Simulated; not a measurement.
**C: a response run at many settings**

Aim: for C, test how the response depends on the settings, sound and unsound.

Computed with an electronic-structure code (DFT PBE+D3(BJ), scalar-relativistic, plane waves, PAW, unless a step's input says otherwise).

4 further runs of the same task are left out: 4 set aside as unsound or not needed.

## Step 1: The starting structure

The structure is orthorhombic, space group Fmmm (No. 69). The conventional cell has a = 2.466 Å, b = 4.268 Å, c = 6.793 Å, α = 90.00°, β = 90.00°, γ = 90.00°. Around C (site symmetry m2m) lie 3 C at 1.42 Å.

Coordinates:

```
CELL_PARAMETERS angstrom
0.00000 2.13413 3.39640
1.23277 0.00000 3.39640
1.23277 2.13413 0.00000
ATOMIC_POSITIONS crystal
C 0.16669 0.83331 0.16669
C 0.83331 0.16669 0.83331
```

This cell was relaxed beforehand with the same method: volume 8.94 Å³/atom, gap on the mesh 0.07 eV.

## Step 2: The reference run: elastic constants

Input file input.yaml:

```yaml
crystal:
  lattice:
    - [0.0, 2.1341341543, 3.3964014555]
    - [1.232770836, 0.0, 3.3964014555]
    - [1.232770836, 2.1341341543, 0.0]
  atoms:
    - { symbol: C, position: [0.1666910991, 0.8333089009, 0.1666910991] }
    - { symbol: C, position: [0.8333089009, 0.1666910991, 0.8333089009] }
basis:
  ecutwfc: 420
kpoints:
  mp_grid: { grid: [18, 18, 18] }
hamiltonian:
  xc: pbe
  dispersion: d3bj
scf:
  occupations: { method: gaussian, width: 0.02 }
output:
  forces: true
  stress: true
  eigenvalues: true
elastic:
  mode: relaxed_ion
  stencil: two_point
```

Launch:

```
dft run input.yaml --threads 1 --pin off --max-ram 3072MiB --backend cpu --events-out ev --progress --plain --runs-dir out
```

The program printed, cut to the lines that bear on the results:

```text
Warning: RAYON_NUM_THREADS=1 ignored (pool sized by the plan → 1); use --threads N
[...]
Pseudopotentials: kind: paw
Pseudopotential: C, paw, valence charge 4, recommended cutoff 420 eV (normal), C.paw
Functional definition: PBE
[...]
Crystal: 2 atoms, lattice volume = 17.871 Å³
Basis set: ecut = 420 eV, 333 PW (Γ), exchange–correlation on 54×50×36 points (8 copies of the dense FFT grid, shifted against one another)
Bands: 8, of which v1, the nominal top of the filled ones, is band 4 counted from 1 (3 counted from 0)
Symmetry: 8 space group operations
Space group: Fmmm (ITA 69), of the structure as read, at distance tolerance 2.6e-5 Å
k-points: 865 of 5832
[...]
SCF iter   1: F=—  HF=-502.166790 eV  |F-HF|=—  |Δ(HF+E_count)|=         —  Δρ=2.42e-3  dr2=9.04e-4  ethr=1.77e-3  ⟨swp⟩=5.0  Hψ=46733  notcnv=0
[...]
relax step   1: F+E_penalty+E_count = -502.16702229 eV  Δ(F+E_penalty+E_count) = +0.000e0 eV  max|allowed force component| = 2.511e-2 eV/Å  Δτ_max = 0.0000 Å  (6 SCF iters, accepted)
[...]
relax step   2: F+E_penalty+E_count = -502.16702236 eV  Δ(F+E_penalty+E_count) = -4.145e-6 eV  max|allowed force component| = 1.380e-2 eV/Å  Δτ_max = 0.0001 Å  (9 SCF iters, accepted)
[...]
relax step   1: F+E_penalty+E_count = -502.16724660 eV  Δ(F+E_penalty+E_count) = +0.000e0 eV  max|allowed force component| = 7.922e-5 eV/Å  Δτ_max = 0.0000 Å  (6 SCF iters, accepted)
[...]
  strain η (Voigt 33):  stress-route row diagonal C_33 = 32.43 GPa, energy-path curvature d²(F+E_count+ΔE)/dδ²/Ω₀ = 32.46 GPa
         δ    σ_33 (GPa)             F (eV)   n_scf  n_hpsi   n_pw
    -2.000e-3      -0.0687        -502.1672458       8  147643    364   relax 2 steps, max|allowed force component| 3.70e-5 eV/Å
     2.000e-3       0.0610        -502.1672466       8  148384    365   relax 2 steps, max|allowed force component| 4.36e-5 eV/Å
  strain η (Voigt 23):  stress-route row diagonal C_44 = -3.45 GPa, energy-path curvature d²(F+E_count+ΔE)/dδ²/Ω₀ = -3.39 GPa
         δ    σ_23 (GPa)             F (eV)   n_scf  n_hpsi   n_pw
    -2.000e-3       0.0069        -502.1672630       8  269382    365   relax 3 steps, max|allowed force component| 3.30e-7 eV/Å
     2.000e-3      -0.0069        -502.1672630       8  269278    365   relax 3 steps, max|allowed force component| 3.34e-7 eV/Å
  strain η (Voigt 13):  stress-route row diagonal C_55 = 7.37 GPa, energy-path curvature d²(F+E_count+ΔE)/dδ²/Ω₀ = 7.32 GPa
         δ    σ_13 (GPa)             F (eV)   n_scf  n_hpsi   n_pw
    -2.000e-3      -0.0147        -502.1672621       8  260953    365   relax 1 steps, max|allowed force component| 1.76e-6 eV/Å
     2.000e-3       0.0147        -502.1672621       8  261794    365   relax 1 steps, max|allowed force component| 1.69e-6 eV/Å
  strain η (Voigt 12):  stress-route row diagonal C_66 = 416.71 GPa, energy-path curvature d²(F+E_count+ΔE)/dδ²/Ω₀ = 416.61 GPa
         δ    σ_12 (GPa)             F (eV)   n_scf  n_hpsi   n_pw
    -2.000e-3      -0.8334        -502.1671719       8  269706    365   relax 3 steps, max|allowed force component| 8.25e-6 eV/Å
     2.000e-3       0.8334        -502.1671719       8  269401    365   relax 3 steps, max|allowed force component| 8.23e-6 eV/Å
```

Wall time 5.2 min (1 thread of Intel Xeon Platinum 8488C (Sapphire Rapids), shared host); peak memory 0.63 GiB.

## Step 3: Changed: SCF threshold 0.01 eV

input.yaml: that of step 2 with these lines changed.

```diff
@@ -17,2 +17,4 @@
   occupations: { method: gaussian, width: 0.02 }
+  max_iter: 100
+  convergence: { dr2_threshold: 0.01 }
 output:
```

Launch:

```
dft run input.yaml --threads 1 --pin off --max-ram 3072MiB --backend cpu --events-out ev --progress --plain --runs-dir out
```

The program printed, cut to the lines that bear on the results:

```text
[...]
SCF converged after 6 iterations
Free energy (F): -502.167259 eV
[...]
E sigma→0 (E₀):  -502.167259 eV
Entropy (-TS):   -0.000001 eV (-0.000 meV/atom)
Fermi energy:    6.850458 eV
[...]
--- Forces (eV/Å), atoms counted from 1 ---
  atom   1  C      0.00000000    -0.00000478     0.00000000
  atom   2  C      0.00000000     0.00000478     0.00000000
[...]
--- Stress (GPa, compression-positive) ---
       -0.000060       0.000000       0.000000
        0.000000      -0.000225       0.000000
        0.000000       0.000000       0.002935
  P = ⅓ Tr σ = 0.0009 GPa (0.009 kbar)
--- Band table (eV; the first three rows and the last of 865) ---
  k-point 0: bands = ["-12.7927", "0.2286", "3.8340", "3.8485", "11.0382", "15.1987", "15.2590", "18.2343"]
[...]
--- Elastic constants: 6 strain directions × 2 members + reference (group order 8) ---
[...]
     2.000e-3      -0.0069        -502.1672630       6  213984    365   relax 3 steps, max|allowed force component| 3.25e-7 eV/Å
  strain η (Voigt 13):  stress-route row diagonal C_55 = 7.37 GPa, energy-path curvature d²(F+E_count+ΔE)/dδ²/Ω₀ = 7.32 GPa
         δ    σ_13 (GPa)             F (eV)   n_scf  n_hpsi   n_pw
    -2.000e-3      -0.0147        -502.1672621       6  213155    365   relax 1 steps, max|allowed force component| 1.80e-6 eV/Å
     2.000e-3       0.0147        -502.1672621       6  213275    365   relax 1 steps, max|allowed force component| 1.65e-6 eV/Å
  strain η (Voigt 12):  stress-route row diagonal C_66 = 416.71 GPa, energy-path curvature d²(F+E_count+ΔE)/dδ²/Ω₀ = 416.61 GPa
         δ    σ_12 (GPa)             F (eV)   n_scf  n_hpsi   n_pw
    -2.000e-3      -0.8334        -502.1671719       6  213444    365   relax 3 steps, max|allowed force component| 8.25e-6 eV/Å
     2.000e-3       0.8334        -502.1671719       6  213380    365   relax 3 steps, max|allowed force component| 8.23e-6 eV/Å
```

Run time: 4.3 min. Hardware: 1 thread of Intel Xeon Platinum 8488C (Sapphire Rapids), shared host; peak memory 0.63 GiB.

## Step 4: Changed: strain amplitude 0.05

input.yaml: that of step 3 with these lines changed.

```diff
@@ -17,4 +17,2 @@
   occupations: { method: gaussian, width: 0.02 }
-  max_iter: 100
-  convergence: { dr2_threshold: 0.01 }
 output:
@@ -26 +24,2 @@
   stencil: two_point
+  amplitude: 0.05
```

Launch:

```
dft run input.yaml --threads 1 --pin off --max-ram 3072MiB --backend cpu --events-out ev --progress --plain --runs-dir out
```

The program printed, cut to the lines that bear on the results:

```text
Warning: RAYON_NUM_THREADS=1 ignored (pool sized by the plan → 1); use --threads N
[...]
Pseudopotentials: kind: paw
Pseudopotential: C, paw, valence charge 4, recommended cutoff 420 eV (normal), C.paw
Functional definition: PBE
[...]
Crystal: 2 atoms, lattice volume = 17.871 Å³
Basis set: ecut = 420 eV, 333 PW (Γ), exchange–correlation on 60×54×36 points (8 copies of the dense FFT grid, shifted against one another)
Bands: 8, of which v1, the nominal top of the filled ones, is band 4 counted from 1 (3 counted from 0)
Symmetry: 8 space group operations
Space group: Fmmm (ITA 69), of the structure as read, at distance tolerance 2.6e-5 Å
k-points: 865 of 5832
[...]
SCF iter   1: F=—  HF=-502.166793 eV  |F-HF|=—  |Δ(HF+E_count)|=         —  Δρ=2.42e-3  dr2=9.04e-4  ethr=1.77e-3  ⟨swp⟩=5.0  Hψ=46733  notcnv=0
[...]
     5.000e-2      -0.1345        -502.1676901       6  227802    360   relax 3 steps, max|allowed force component| 2.78e-5 eV/Å
  strain η (Voigt 13):  stress-route row diagonal C_55 = 6.26 GPa, energy-path curvature d²(F+E_count+ΔE)/dδ²/Ω₀ = 6.21 GPa
         δ    σ_13 (GPa)             F (eV)   n_scf  n_hpsi   n_pw
    -5.000e-2      -0.3128        -502.1664009       2  179744    362   relax 3 steps, max|allowed force component| 4.82e-7 eV/Å
     5.000e-2       0.3128        -502.1664009       2  178596    362   relax 2 steps, max|allowed force component| 1.55e-7 eV/Å
  strain η (Voigt 12):  stress-route row diagonal C_66 = 424.88 GPa, energy-path curvature d²(F+E_count+ΔE)/dδ²/Ω₀ = 423.05 GPa
         δ    σ_12 (GPa)             F (eV)   n_scf  n_hpsi   n_pw
    -5.000e-2     -21.2442        -502.1082802       6  226978    363   relax 5 steps, max|allowed force component| 1.40e-5 eV/Å
     5.000e-2      21.2442        -502.1082802       6  226373    363   relax 5 steps, max|allowed force component| 9.04e-6 eV/Å
```

Wall time 6.2 min (1 thread of Intel Xeon Platinum 8488C (Sapphire Rapids), shared host); peak memory 0.64 GiB.

## Step 5: Changed: occupations fixed

input.yaml: that of step 4 with these lines changed.

```diff
@@ -16,3 +16,4 @@
 scf:
-  occupations: { method: gaussian, width: 0.02 }
+  occupations: { method: fixed }
+  max_iter: 50
 output:
@@ -24,2 +25 @@
   stencil: two_point
-  amplitude: 0.05
```

Launch:

```
dft run input.yaml --threads 1 --pin off --max-ram 3072MiB --backend cpu --events-out ev --progress --plain --runs-dir out
```

The program printed, cut to the lines that bear on the results:

```text
Warning: RAYON_NUM_THREADS=1 ignored (pool sized by the plan → 1); use --threads N
[...]
Pseudopotentials: kind: paw
Pseudopotential: C, paw, valence charge 4, recommended cutoff 420 eV (normal), C.paw
Functional definition: PBE
[...]
Crystal: 2 atoms, lattice volume = 17.871 Å³
Basis set: ecut = 420 eV, 333 PW (Γ), exchange–correlation on 54×50×36 points (8 copies of the dense FFT grid, shifted against one another)
Bands: 8, of which v1, the nominal top of the filled ones, is band 4 counted from 1 (3 counted from 0)
Symmetry: 8 space group operations
Space group: Fmmm (ITA 69), of the structure as read, at distance tolerance 2.6e-5 Å
k-points: 865 of 5832
[...]
SCF iter   1: F=—  HF=-502.166835 eV  |F-HF|=—  |Δ(HF+E_count)|=         —  Δρ=2.43e-3  dr2=9.16e-4  ethr=1.77e-3  ⟨swp⟩=3.9  Hψ=39080  notcnv=0  defer=1344
[...]
     2.000e-3      -0.0069        -502.1672629       4  184838    365   relax 3 steps, max|allowed force component| 4.67e-7 eV/Å
  strain η (Voigt 13):  stress-route row diagonal C_55 = 7.63 GPa, energy-path curvature d²(F+E_count+ΔE)/dδ²/Ω₀ = 7.56 GPa
         δ    σ_13 (GPa)             F (eV)   n_scf  n_hpsi   n_pw
    -2.000e-3      -0.0153        -502.1672619       5  215962    365   relax 1 steps, max|allowed force component| 5.26e-6 eV/Å
     2.000e-3       0.0153        -502.1672619       5  215725    365   relax 1 steps, max|allowed force component| 5.31e-6 eV/Å
  strain η (Voigt 12):  stress-route row diagonal C_66 = 416.67 GPa, energy-path curvature d²(F+E_count+ΔE)/dδ²/Ω₀ = 416.57 GPa
         δ    σ_12 (GPa)             F (eV)   n_scf  n_hpsi   n_pw
    -2.000e-3      -0.8333        -502.1671719       4  182947    365   relax 3 steps, max|allowed force component| 8.26e-6 eV/Å
     2.000e-3       0.8333        -502.1671719       4  183158    365   relax 3 steps, max|allowed force component| 8.26e-6 eV/Å
```

Run time: 5.5 min. Hardware: 1 thread of Intel Xeon Platinum 8488C (Sapphire Rapids), shared host; peak memory 0.62 GiB.

## Step 6: The same with cutoff 200 eV

input.yaml: that of step 5 with these lines changed.

```diff
@@ -9,3 +9,3 @@
 basis:
-  ecutwfc: 420
+  ecutwfc: 200
 kpoints:
@@ -16,4 +16,3 @@
 scf:
-  occupations: { method: fixed }
-  max_iter: 50
+  occupations: { method: gaussian, width: 0.02 }
 output:
```

Launch:

```
dft run input.yaml --threads 1 --pin off --max-ram 3072MiB --backend cpu --events-out ev --progress --plain --runs-dir out
```

The program printed, cut to the lines that bear on the results:

```text
[...]
SCF converged after 8 iterations
Free energy (F): -498.652503 eV
[...]
E sigma→0 (E₀):  -498.652502 eV
Entropy (-TS):   -0.000001 eV (-0.000 meV/atom)
Fermi energy:    7.125269 eV
[...]
--- Forces (eV/Å), atoms counted from 1 ---
  atom   1  C      0.00000000     0.00000093     0.00000000
  atom   2  C      0.00000000    -0.00000093     0.00000000
[...]
--- Stress (GPa, compression-positive) ---
       19.596544       0.000000       0.000000
        0.000000      19.116732       0.000000
        0.000000       0.000000       1.073123
  P = ⅓ Tr σ = 13.2621 GPa (132.621 kbar)
--- Band table (eV; the first three rows and the last of 865) ---
  k-point 0: bands = ["-13.0941", "0.3884", "4.3443", "4.3482", "11.1162", "15.5156", "15.6734", "18.5863"]
[...]
--- Elastic constants: 6 strain directions × 2 members + reference (group order 8) ---
[...]
     2.000e-3      -0.0277        -498.6539970       9  286304    124   relax 4 steps, max|allowed force component| 1.37e-7 eV/Å
  strain η (Voigt 13):  stress-route row diagonal C_55 = -0.83 GPa, energy-path curvature d²(F+E_count+ΔE)/dδ²/Ω₀ = 18.23 GPa
         δ    σ_13 (GPa)             F (eV)   n_scf  n_hpsi   n_pw
    -2.000e-3       0.0016        -498.6541771       9  286781    124   relax 3 steps, max|allowed force component| 2.68e-9 eV/Å
     2.000e-3      -0.0017        -498.6541771       9  286794    124   relax 3 steps, max|allowed force component| 2.45e-9 eV/Å
  strain η (Voigt 12):  stress-route row diagonal C_66 = 365.28 GPa, energy-path curvature d²(F+E_count+ΔE)/dδ²/Ω₀ = 423.06 GPa
         δ    σ_12 (GPa)             F (eV)   n_scf  n_hpsi   n_pw
    -2.000e-3      -0.7306        -498.6540176       9  284169    124   relax 3 steps, max|allowed force component| 4.72e-6 eV/Å
     2.000e-3       0.7305        -498.6540176       9  284305    124   relax 3 steps, max|allowed force component| 4.75e-6 eV/Å
```

It took 4.4 min on 1 thread of Intel Xeon Platinum 8488C (Sapphire Rapids), shared host; peak memory 0.46 GiB.

## Step 7: Trial: cutoff 600 eV

input.yaml: that of step 6 with these lines changed.

```diff
@@ -9,3 +9,3 @@
 basis:
-  ecutwfc: 200
+  ecutwfc: 600
 kpoints:
```

Launch:

```
dft run input.yaml --threads 1 --pin off --max-ram 3072MiB --backend cpu --events-out ev --progress --plain --runs-dir out
```

The program printed, cut to the lines that bear on the results:

```text
[...]
SCF converged after 11 iterations
Free energy (F): -502.173534 eV
[...]
E sigma→0 (E₀):  -502.173534 eV
Entropy (-TS):   -0.000001 eV (-0.000 meV/atom)
Fermi energy:    6.849860 eV
[...]
--- Forces (eV/Å), atoms counted from 1 ---
  atom   1  C      0.00000000    -0.00003775     0.00000000
  atom   2  C      0.00000000     0.00003775     0.00000000
[...]
--- Stress (GPa, compression-positive) ---
       -0.005287       0.000000       0.000000
        0.000000      -0.005447       0.000000
        0.000000       0.000000       0.014014
  P = ⅓ Tr σ = 0.0011 GPa (0.011 kbar)
--- Band table (eV; the first three rows and the last of 865) ---
  k-point 0: bands = ["-12.7918", "0.2283", "3.8333", "3.8475", "11.0380", "15.1980", "15.2574", "18.2299"]
[...]
--- Elastic constants: 6 strain directions × 2 members + reference (group order 8) ---
[...]
     2.000e-3      -0.0069        -502.1735347       6  222852    616   relax 3 steps, max|allowed force component| 1.73e-5 eV/Å
  strain η (Voigt 13):  stress-route row diagonal C_55 = 7.42 GPa, energy-path curvature d²(F+E_count+ΔE)/dδ²/Ω₀ = 7.44 GPa
         δ    σ_13 (GPa)             F (eV)   n_scf  n_hpsi   n_pw
    -2.000e-3      -0.0148        -502.1735324       6  229222    617   relax 1 steps, max|allowed force component| 3.28e-5 eV/Å
     2.000e-3       0.0148        -502.1735324       6  228029    617   relax 1 steps, max|allowed force component| 3.28e-5 eV/Å
  strain η (Voigt 12):  stress-route row diagonal C_66 = 416.82 GPa, energy-path curvature d²(F+E_count+ΔE)/dδ²/Ω₀ = 416.76 GPa
         δ    σ_12 (GPa)             F (eV)   n_scf  n_hpsi   n_pw
    -2.000e-3      -0.8336        -502.1734410       6  225075    616   relax 3 steps, max|allowed force component| 8.32e-6 eV/Å
     2.000e-3       0.8336        -502.1734410       6  224859    616   relax 3 steps, max|allowed force component| 8.31e-6 eV/Å
```

Run time: 9.5 min. Hardware: 1 thread of Intel Xeon Platinum 8488C (Sapphire Rapids), shared host; peak memory 0.79 GiB.

(Part 1 of 2 ends here.)
